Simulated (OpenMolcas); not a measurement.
# C2H6Ga (SMILES C[Ga]C): a chain of runs, part 2 of 2

OpenMolcas 26.06. Earlier steps stand in the parts before.

## Step 4: An energy scan at MC-PDFT[tLSDA](5,5)/ANO-S-VDZP (RICD fitting, hybrid share 0.25) (run 11)

Input file step11.input:

```
* C2H6Ga MC-PDFT
>>> COPY $CurrDir/step2.RasOrb $Project.RasOrb
>>> ForEach K in (1, 2, 3, 4, 5, 6, 7, 8)

&gateway
  coord=$CurrDir/point$K.xyz
  basis=ANO-S-VDZP
  group=NoSym
  ricd

&seward

&rasscf
  fileorb=$Project.RasOrb
  spin=2
  nactel=5 0 0
  inactive=22
  ras2=5
  orblisting=Nothing
  orbappear=Compact

&mcpdft
  ksdft=T:LSDA
  lambda=0.25
>>> EndDo
```

Run with:

```bash
$ export MOLCAS_MEM=1860
$ pymolcas step11.input > step11.log
```

Standard output:

```text
--- Start Module: gateway ---

                                              &GATEWAY

                       available to each process: 1.9 GB of memory, 1 thread

++    Symmetry information:
      ---------------------

                    Character Table for C1

                             E
                    a        1  x, y, xy, Rz, z, xz, Ry, yz, Rx, I
--

++    Basis set information:
      ----------------------

      Basis set label: C.ANO-S...3S2P1D.

      Electronic valence basis set:
      ------------------
      Associated Effective Charge   6.000000 au
      Associated Actual Charge      6.000000 au
      Nuclear Model: Point charge

      Shell  nPrim  nBasis  Cartesian Spherical Contaminant
         s      10       3        X
         p       6       2        X
         d       3       1                 X

      Basis set label: GA.ANO-S...5S4P2D.

      Electronic valence basis set:
      ------------------
      Associated Effective Charge  31.000000 au
      Associated Actual Charge     31.000000 au
      Nuclear Model: Point charge

      Shell  nPrim  nBasis  Cartesian Spherical Contaminant
         s      17       5        X
         p      15       4        X
         d       9       2                 X

      Basis set label: C.ANO-S...3S2P1D.

      Electronic valence basis set:
      ------------------
      Associated Effective Charge   6.000000 au
      Associated Actual Charge      6.000000 au
      Nuclear Model: Point charge

      Shell  nPrim  nBasis  Cartesian Spherical Contaminant
         s      10       3        X
         p       6       2        X
         d       3       1                 X

      Basis set label: H.ANO-S...2S1P.

      Electronic valence basis set:
      ------------------
      Associated Effective Charge   1.000000 au
      Associated Actual Charge      1.000000 au
      Nuclear Model: Point charge

      Shell  nPrim  nBasis  Cartesian Spherical Contaminant
         s       7       2        X
         p       3       1        X
--

++    Molecular structure info:
      -------------------------

                    ************************************************
                    **** Cartesian Coordinates / bohr, angstrom ****
                    ************************************************

     Center  Label                x              y              z                     x              y              z
        1      C1              -2.355464       2.198101       0.331231             -1.246458       1.163185       0.175280
        2      GA2              0.863212       0.728915       1.649750              0.456792       0.385725       0.873010
        3      C3               2.407723      -2.153239      -0.238200              1.274112      -1.139445      -0.126050
[... 5 lines of this table left out ...]
        9      H9               1.047441      -3.710506      -0.301846              0.554282      -1.963515      -0.159730

                    ***************************************
                    *    InterNuclear Distances / bohr    *
                    ***************************************

               1 C1            2 GA2           3 C3            4 H4            5 H5            6 H6
    1 C1       0.000000
    2 GA2      3.775828        0.000000
    3 C3       6.476601        3.775802        0.000000
    4 H4       2.069249        4.851132        6.871449        0.000000
[... 4 lines of this table left out ...]
    9 H9       6.847787        4.852949        2.068694        6.604611        7.333512        8.720461

               7 H7            8 H8            9 H9
    7 H7       0.000000
    8 H8       3.360898        0.000000
    9 H9       3.360217        3.344402        0.000000

                    *******************************************
                    *    InterNuclear Distances / angstrom    *
                    *******************************************

               1 C1            2 GA2           3 C3            4 H4            5 H5            6 H6
    1 C1       0.000000
    2 GA2      1.998082        0.000000
    3 C3       3.427270        1.998068        0.000000
    4 H4       1.095000        2.567109        3.636214        0.000000
[... 4 lines of this table left out ...]
    9 H9       3.623693        2.568070        1.094706        3.495010        3.880727        4.614669

               7 H7            8 H8            9 H9
    7 H7       0.000000
    8 H8       1.778510        0.000000
    9 H9       1.778150        1.769781        0.000000

                    **************************************
                    *    Valence Bond Angles / degree    *
                    **************************************
                          Atom centers                 Phi
                      4 H4       1 C1       5 H5       107.87
                      4 H4       1 C1       6 H6       108.97
                      5 H5       1 C1       6 H6       109.11
                      7 H7       3 C3       8 H8       109.06
                      7 H7       3 C3       9 H9       109.02
                      8 H8       3 C3       9 H9       107.87
--

            Nuclear Potential Energy            167.44314160 au

--- Stop Module: gateway /rc=_RC_ALL_IS_WELL_ ---
--- Module gateway spent 1 second ---

--- Start Module: seward ---

                                              &SEWARD

                       available to each process: 1.9 GB of memory, 1 thread

[... 44 lines left out ...]
      Nuclear repulsion energy =  167.44314160
[... 88 lines left out ...]
      printout of CI-coefficients larger than  0.05 for root  1
[... 9 lines left out ...]
      *                                                    Final results                                                     *
[... 19 lines left out ...]
::    RASSCF root number  1 Total energy:  -2002.51500464
[... 105 lines left out ...]
      Spin density orbitals for root   1 are written to the SPDORB.1 file
[... 120 lines left out ...]
      Total MCPDFT energy for state   1                                 -2001.99325928
[... 274 lines left out ...]
      Convergence after 13 iterations
[... 12 lines left out ...]
      conf/sym  11111     Coeff  Weight
[... 15 lines left out ...]
      RASSCF energy for state  1                  -2002.51126938
[... 42 lines left out ...]
      Dipole Moment (debye):
[... 131 lines left out ...]
      Wave function energy weight                0.25
[... 260 lines left out ...]
      Nuclear repulsion energy =  166.32162585
[... 89 lines left out ...]
      printout of CI-coefficients larger than  0.05 for root  1
[... 10 lines left out ...]
      *                                                    Final results                                                     *
[... 19 lines left out ...]
::    RASSCF root number  1 Total energy:  -2002.49223488
[... 105 lines left out ...]
      Spin density orbitals for root   1 are written to the SPDORB.1 file
[... 120 lines left out ...]
      Total MCPDFT energy for state   1                                 -2001.96805384
[... 274 lines left out ...]
      Convergence after 17 iterations
[... 12 lines left out ...]
      conf/sym  11111     Coeff  Weight
[... 15 lines left out ...]
      RASSCF energy for state  1                  -2002.45970968
[... 42 lines left out ...]
      Dipole Moment (debye):
[... 131 lines left out ...]
      Wave function energy weight                0.25
[... 258 lines left out ...]
      Nuclear repulsion energy =  164.83348937
[... 89 lines left out ...]
      printout of CI-coefficients larger than  0.05 for root  1
[... 10 lines left out ...]
      *                                                    Final results                                                     *
[... 19 lines left out ...]
::    RASSCF root number  1 Total energy:  -2002.42302211
[... 105 lines left out ...]
      Spin density orbitals for root   1 are written to the SPDORB.1 file
[... 120 lines left out ...]
      Total MCPDFT energy for state   1                                 -2001.89094672
[... 271 lines left out ...]
      Convergence after 15 iterations
[... 12 lines left out ...]
      conf/sym  11111     Coeff  Weight
[... 18 lines left out ...]
      RASSCF energy for state  1                  -2002.39215745
[... 42 lines left out ...]
      Dipole Moment (debye):
[... 131 lines left out ...]
      Wave function energy weight                0.25
[... 258 lines left out ...]
      Nuclear repulsion energy =  163.24278182
[... 89 lines left out ...]
      printout of CI-coefficients larger than  0.05 for root  1
[... 13 lines left out ...]
      *                                                    Final results                                                     *
[... 19 lines left out ...]
::    RASSCF root number  1 Total energy:  -2002.37386163
[... 106 lines left out ...]
      Spin density orbitals for root   1 are written to the SPDORB.1 file
[... 120 lines left out ...]
      Total MCPDFT energy for state   1                                 -2001.83032831
[... 272 lines left out ...]
      Convergence after 15 iterations
[... 12 lines left out ...]
      conf/sym  11111     Coeff  Weight
[... 15 lines left out ...]
      RASSCF energy for state  1                  -2002.37381511
[... 42 lines left out ...]
      Dipole Moment (debye):
[... 44 lines left out ...]
      Natural Bond Order analysis for root number:  1

++    Natural Bond Order analysis
      ---------------------------
      Based on LoProp computed density
      -------------------------------------------------------------------------------------
      Atom A       Atom B       Bond Order
      -------------------------------------------------------------------------------------
      NBO located      0.999 non-bonded electrons on atom C1
      NBO located      0.973 non-bonded electrons on atom C1
      NBO located      1.010 non-bonded electrons on atom GA2
      NBO located      1.006 non-bonded electrons on atom GA2
      NBO located      0.997 non-bonded electrons on atom GA2
      NBO located      1.001 non-bonded electrons on atom GA2
      NBO located      0.999 non-bonded electrons on atom GA2
      NBO located      0.999 non-bonded electrons on atom GA2
      NBO located      1.000 non-bonded electrons on atom GA2
      NBO located      1.000 non-bonded electrons on atom GA2
      NBO located      1.000 non-bonded electrons on atom GA2
      NBO located      1.000 non-bonded electrons on atom GA2
      NBO located      1.000 non-bonded electrons on atom GA2
      NBO located      1.000 non-bonded electrons on atom GA2
      NBO located      1.000 non-bonded electrons on atom GA2
      NBO located      1.000 non-bonded electrons on atom GA2
      NBO located      0.997 non-bonded electrons on atom C3
      The remaining   10.150 electrons are to be considered as diffuse
--

--

      Average orbitals are written to the RASORB file
      Natural orbitals for root   1 are written to the RASORB.1 file
      Spin density orbitals for root   1 are written to the SPDORB.1 file

--- Stop Module: rasscf /rc=_RC_ALL_IS_WELL_ ---
--- Module rasscf spent 2 seconds ---

--- Start Module: mcpdft ---

                                              &MCPDFT

                       available to each process: 1.9 GB of memory, 1 thread

 ###############################################################################
 ###    WARNING: Deprecation warning: KSDF should be replaced                ###
 ###    with FUNC keyword                                                    ###
 ###############################################################################

++    Wave function specifications:
      -----------------------------

      Number of closed shell electrons          44
      Number of electrons in active shells       5
      Max number of holes in RAS1 space          0
      Max nr of electrons in RAS3 space          0
      Number of inactive orbitals               22
      Number of active orbitals                  5
      Number of secondary orbitals              58
      Spin quantum number                      0.5
      State symmetry                             1
      Number of CSFs                            75
      Number of RASSCF root(s) available         1
--

++    Orbital specifications:
      -----------------------

      Symmetry species                           1
                                                 a
      Frozen orbitals                            0
      Inactive orbitals                         22
      Active orbitals                            5
      RAS1 orbitals                              0
      RAS2 orbitals                              5
      RAS3 orbitals                              0
      Secondary orbitals                        58
      Deleted orbitals                           0
      Number of basis functions                 85
--

++    MCPDFT specifications:
      ----------------------

      Cholesky decomposition                     On
      Type of calculation                        MC-PDFT
      On-Top Functional                          T:LSDA
      Exchange scaling factor                    1.00
      Correlation scaling factor                 1.00
      Wave function energy weight                0.25
--

      Numerical integration parameters
      --------------------------------
      Radial quadrature type:                         MHL
      Size of radial grid:                            75
      Lebedev angular grid:                           29
      Angular grid pruned with the crowding factor:  3.00E+00
                                 and fading factor:  6.00E+00
      Screening threshold for integral computation:   1.00E-11
      Radial quadrature accuracy:                     1.00E-25
      Maximum batch size:                             128
      AO values are stored on disk

++    DFT functional specifications:
      ------------------------------
      Using Libxc version: 6.2.2
      Please cite the following reference:
      S. Lehtola, C. Steigemann, M. J.T. Oliveira, and M. A.L. Marques.,  SoftwareX 7, 1–5 (2018) doi:10.1016/j.softx.2017.11.002

      * Slater exchange
        - P. A. M. Dirac.,  Math. Proc. Cambridge Philos. Soc. 26, 376 (1930) doi:10.1017/S0305004100016108
        - F. Bloch.,  Z. Phys. 57, 545 (1929) doi:10.1007/BF01340281
      * Vosko, Wilk & Nusair (VWN5_RPA)
--
   File JOBOLD not found -- use JOBIPH.
      The MO-coefficients are taken from the file:
      JOBIPH
 Reference MC-SCF energies taken from JOBIPH

++    MC-PDFT RESULTS, STATE 0001
      ---------------------------

      MCSCF reference energy                                            -2002.37381511

      Integrated total density:                                                 49.000
      Integrated alpha density before functional transformation:                25.000
      Integrated  beta density before functional transformation:                24.000
      Integrated alpha density  after functional transformation:                26.059
      Integrated  beta density  after functional transformation:                22.941
      Integrated alpha tau     before functional transformation:                 0.000
      Integrated  beta tau     before functional transformation:                 0.000
      Integrated alpha tau      after functional transformation:                 0.000
      Integrated  beta tau      after functional transformation:                 0.000
      NOTE:
      Densities after transformation are intermediate quantities
      and should not be interpreted as real spin densities

      Exchange energy scaling factor                                          1.000000
      Correlation energy scaling factor                                       1.000000

      Integrated alpha exchange energy                                      -40.824463
      Integrated beta  exchange energy                                      -39.690298
      Integrated  correlation   energy                                       -4.809858

      Nuclear Repulsion energy                                            162.27261474
      CASSCF contribution energy                                        -1916.32063854
      On-top energy                                                       -85.32461919

      Information for hybrid PDFT:
      Wave function percentage (Lambda*100)                                      25.00
      Wave function energy                                               -500.59345378
      PDFT energy                                                       -1501.23394330

      Total MCPDFT energy for state   1                                 -2001.82739707
--

::    MCPDFT root number  1 Total energy:  -2001.82739707

--- Stop Module: mcpdft /rc=_RC_ALL_IS_WELL_ ---

>>> END FOREACH

.##################.
.# Happy landing! #.
.##################.

    Timing: Wall=38.79 User=34.96 System=3.60
```

Run time: 39 s. Hardware: 1 thread of Intel Xeon 6975P-C (Granite Rapids), shared host; peak memory 0.14 GiB.

The scan, from its lowest point:

```
H4–C1 (Å)  energy (kJ/mol)
    1.095              0.0
    1.204             11.9
    1.368             66.2
    1.587            159.6
    1.861            268.6
    2.190            365.3
    2.627            427.8
    3.284            435.5
```

## Step 5: Overview of the runs

```
run                                                                                                                 level  integral approximation  active rule  partner   energy (Eh)  dipole moment (D) of the reference  wall time
  1                                                                                                         ROHF/ANO-S-MB                    none            –     base  -2002.279941                                0.75      2.6 s
  2                                                                                 CASSCF(5,5)/ANO-S-VDZP (RICD fitting)                    RICD    bond pair     base  -2002.515000                                0.30      6.9 s
  3  CASPT2[IPEA 0](5,5)/ANO-S-VDZP (RICD fitting, ipea shift 0 Eh, pt2 variant XMS, 3 states averaged, sigma2 shift 0.3)                    RICD    bond pair     base  -2002.834241                                0.51       11 s
  4                                        CASPT2[IPEA 0](5,5)/ANO-S-VDZP (RICD fitting, ipea shift 0 Eh, pt2 variant SS)                    RICD    bond pair     base  -2002.876437                                0.30      5.4 s
  5                                                                         MC-PDFT[tOPBE](5,5)/ANO-S-VDZP (RICD fitting)                    RICD    bond pair     base  -2005.159749                                0.30      4.5 s
  6                                                                                 RASSCF(5,7)/ANO-S-VDZP (RICD fitting)                    RICD    bond pair     base  -2002.508736                                0.36       23 s
  7                                                       SC-NEVPT2(5,5)/ANO-S-VDZP (RICD fitting, pt2 variant SC-NEVPT2)                    RICD    bond pair     base  -2002.822890                                0.30      3.9 s
  8                                                                        MC-PDFT[ftBLYP](5,5)/ANO-S-VDZP (RICD fitting)                    RICD    bond pair     base  -2004.941502                                0.30      4.5 s
  9                                                      MC-PDFT[tLSDA](4,5)/ANO-S-VDZP (RICD fitting, hybrid share 0.25)                    RICD    bond pair   cation  -2001.729553                                   –        6 s
 10                                                                         CASSCF(5,5)/ANO-S-VDZP (RICD fitting, root 1)                    RICD    bond pair     base  -2002.515000                                0.30      6.3 s
 11                                                      MC-PDFT[tLSDA](5,5)/ANO-S-VDZP (RICD fitting, hybrid share 0.25)                    RICD    bond pair     base  -2001.993259                                   –       39 s
```

## Step 6: Results

This closing draws on all 2 parts.

```
                                                         quantity           value
run 11, MC-PDFT[tLSDA](5,5)/ANO-S-VDZP: lowest energy of the scan  -2001.99326 Eh
```

**Reading.** Over runs 1, 2, 10 the dipole moment (its size) runs from 0.30 D (CASSCF(5,5)/ANO-S-VDZP) to 0.75 D (ROHF/ANO-S-MB). The two ends differ in method and basis. The two dipoles point in opposite directions. In run 1 the basis is minimal, so the values are rough. All runs together took 1.9 min, the longest 39 s.
